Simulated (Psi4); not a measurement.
# BrF (SMILES FBr) at BHLYP/cc-pVTZ

Aim: the vertical ionisation energy of BrF at BHLYP/cc-pVTZ, from 2 runs. 

The calculation is run with Psi4 1.11.

2 further runs of the same task are left out: 2 that didn't finish.

**Experimental background.**

From NIST CCCBDB, for the gas: dipole moment 1.42 D.

The results are compared with them further down.

### 1 The molecule

The species is BrF (2 atoms), meant as a singlet with charge 0. SMILES: `FBr`. The shape is that of a PBE0-D4/def2-TZVP optimisation.

Bond lengths: F1–Br2 1.754 Å.

### 2 Energy and forces at BHLYP/cc-pVTZ

input.inp reads:

```
memory 2200 MB

molecule {
  0 1
  F
  Br 1 1.75352
  units angstrom
  symmetry c1
}

set basis cc-pVTZ
set puream true
set e_convergence 1e-09
set d_convergence 1e-08
set scf_type pk
set dft_radial_points 99
set dft_spherical_points 590

e, wfn = gradient("bhhlyp", return_wfn=True)
```

Command:

```bash
$ psi4 -i input.inp -o input.out -n 1
```

input.out:

```text
[...]
  Running in c1 symmetry.
[...]
  Nuclear repulsion =   95.060690132447874
[...]
  Multiplicity = 1
[...]
  Nalpha       = 22
  Nbeta        = 22
[...]
    Number of basis functions: 73
[...]
   @RKS iter   1: -2673.80245958138403   -1.61526e+00   1.36392e-02 ADIIS/DIIS
[...]
   @RKS iter  10: -2673.96853276602815   -5.00222e-12   6.67938e-09 DIIS
[...]
    Orbital Energies [Eh]
    ---------------------
    Doubly Occupied:
       1A   -485.677065     2A    -63.593247     3A    -57.235953
       4A    -57.230387     5A    -57.230387     6A    -25.338018
       7A     -9.209043     8A     -6.961735     9A     -6.942215
      10A     -6.942215    11A     -2.936509    12A     -2.929911
      13A     -2.929911    14A     -2.911889    15A     -2.911889
      16A     -1.369009    17A     -0.894981    18A     -0.576210
      19A     -0.560602    20A     -0.560602    21A     -0.373435
      22A     -0.373435
[...]
  @RKS Final Energy: -2673.96853276602815
   => Energetics <=
    Nuclear Repulsion Energy =             95.0606901324478741
    One-Electron Energy =               -3909.9762278800335480
    Two-Electron Energy =                1192.8769032708046325
    DFT Exchange-Correlation Energy =     -51.9298982892464878
    Empirical Dispersion Energy =           0.0000000000000000
    VV10 Nonlocal Energy =                  0.0000000000000000
    Total Energy =                      -2673.9685327660276926
[...]
 Multipole Moments:
 ------------------------------------------------------------------------------------
     Multipole            Electronic (a.u.)      Nuclear  (a.u.)        Total (a.u.)
 ------------------------------------------------------------------------------------
 L = 1.  Multiply by 2.5417464519 to convert [e a0] to [Debye]
 Dipole X            :         -0.0000000            0.0000000           -0.0000000
 Dipole Y            :         -0.0000000            0.0000000           -0.0000000
 Dipole Z            :          2.1368559           -1.5337389            0.6031170
 Magnitude           :                                                    0.6031170
[...]
  -Total Gradient:
     Atom            X                  Y                   Z
    ------   -----------------  -----------------  -----------------
       1       -0.000000000000     0.000000000000    -0.006976990775
       2       -0.000000000001     0.000000000001     0.006982188430
[...]
```

Run time: 2.1 min. Hardware: 1 thread of Intel Xeon at 2.50GHz (Skylake/Cascade Lake), shared host; peak memory 1.3 GiB.

### 3 The doublet cation: a single-point energy at UBHLYP/cc-pVTZ

input.dat reads:

```
memory 2200 MB

molecule geom {
  1 2
  F
  Br 1 R2

  R2 = 1.75352
  symmetry c1
}

set {
  basis                cc-pVTZ
  reference            uks
  puream               true
  e_convergence        1e-09
  d_convergence        1e-08
  scf_type             pk
  dft_radial_points    99
  dft_spherical_points 590
  maxiter              100
}

e, wfn = energy('bhhlyp', return_wfn=True)
oeprop(wfn, 'MAYER_INDICES', 'QUADRUPOLE', 'LOWDIN_CHARGES')
print_variables()
```

Command:

```bash
$ psi4 -n 1 input.dat output.dat
```

output.dat:

```text
[...]
  Running in c1 symmetry.
[...]
  Nuclear repulsion =   95.060690132447874
[...]
  Multiplicity = 2
[...]
  Nalpha       = 22
  Nbeta        = 21
[...]
    Number of basis functions: 73
[...]
   @UKS iter   1: -2673.40838439862546   -1.22118e+00   1.22393e-02 ADIIS/DIIS
[...]
   @UKS iter  14: -2673.53072405455441    0.00000e+00   4.10326e-09 DIIS
[...]
   @S^2 Observed:                7.546674021E-01
[...]
    Orbital Energies [Eh]
    ---------------------
    Alpha Occupied:
       1A   -486.078034     2A    -63.989940     3A    -57.633350
       4A    -57.631263     5A    -57.625397     6A    -25.679600
       7A     -9.604973     8A     -7.353383     9A     -7.350561
      10A     -7.330406    11A     -3.331069    12A     -3.330457
      13A     -3.313888    14A     -3.311815    15A     -3.307002
      16A     -1.693256    17A     -1.269413    18A     -0.898839
      19A     -0.895668    20A     -0.875295    21A     -0.759578
      22A     -0.713153
    Alpha Virtual:
      23A     -0.401297    24A      0.005030    25A      0.011690
[...]
  @UKS Final Energy: -2673.53072405455441
   => Energetics <=
    Nuclear Repulsion Energy =             95.0606901324478741
    One-Electron Energy =               -3893.6602014565874015
    Two-Electron Energy =                1176.7992410480953822
    DFT Exchange-Correlation Energy =     -51.7304537785101672
    Empirical Dispersion Energy =           0.0000000000000000
    VV10 Nonlocal Energy =                  0.0000000000000000
    Total Energy =                      -2673.5307240545544119
[...]
 Multipole Moments:
 ------------------------------------------------------------------------------------
     Multipole            Electronic (a.u.)      Nuclear  (a.u.)        Total (a.u.)
 ------------------------------------------------------------------------------------
 L = 1.  Multiply by 2.5417464519 to convert [e a0] to [Debye]
 Dipole X            :         -0.0000000            0.0000000           -0.0000000
 Dipole Y            :         -0.0000000            0.0000000           -0.0000000
 Dipole Z            :          2.2955501           -1.5337389            0.7618112
 Magnitude           :                                                    0.7618112
 L = 2.  Multiply by 1.3450342976 to convert [e a0^2] to [Debye ang]
 Quadrupole XX       :        -13.5364920            0.0000000          -13.5364920
 Quadrupole XY       :         -0.0061865            0.0000000           -0.0061865
[...]
```

It took 46 s on 1 thread of Intel Xeon at 2.50GHz (Skylake/Cascade Lake), shared host; peak memory 1.3 GiB.

### 4 Results

At BHLYP/cc-pVTZ:

```
                                          quantity           value
                         singlet BrF: total energy  -2673.96853 Eh
                        singlet BrF: dipole moment          1.53 D
                          singlet BrF: HOMO energy       -10.16 eV
                          singlet BrF: LUMO energy        -2.08 eV
                        singlet BrF: HOMO–LUMO gap         8.08 eV
             singlet BrF: largest force on an atom      0.359 eV/Å
                      doublet cation: total energy  -2673.53072 Eh
doublet cation: HOMO energy (highest over α and β)       -19.03 eV
 doublet cation: LUMO energy (lowest over α and β)       -13.71 eV
                              doublet cation: ⟨S²⟩           0.755
vertical ionisation energy (to the doublet cation)       11.913 eV
```

In words: The vertical ionisation energy comes to 11.91 eV (275 kcal/mol). The largest force (singlet BrF) is 0.36 eV/Å: the shape isn't a stationary point for this species at this level. The negative HOMO energy of the first species, 10.16 eV, lies 1.75 eV below that difference. At BHLYP/cc-pVTZ: The measured dipole moment is 1.42 D (NIST CCCBDB); the computed value is 0.11 D (8 %) too high.
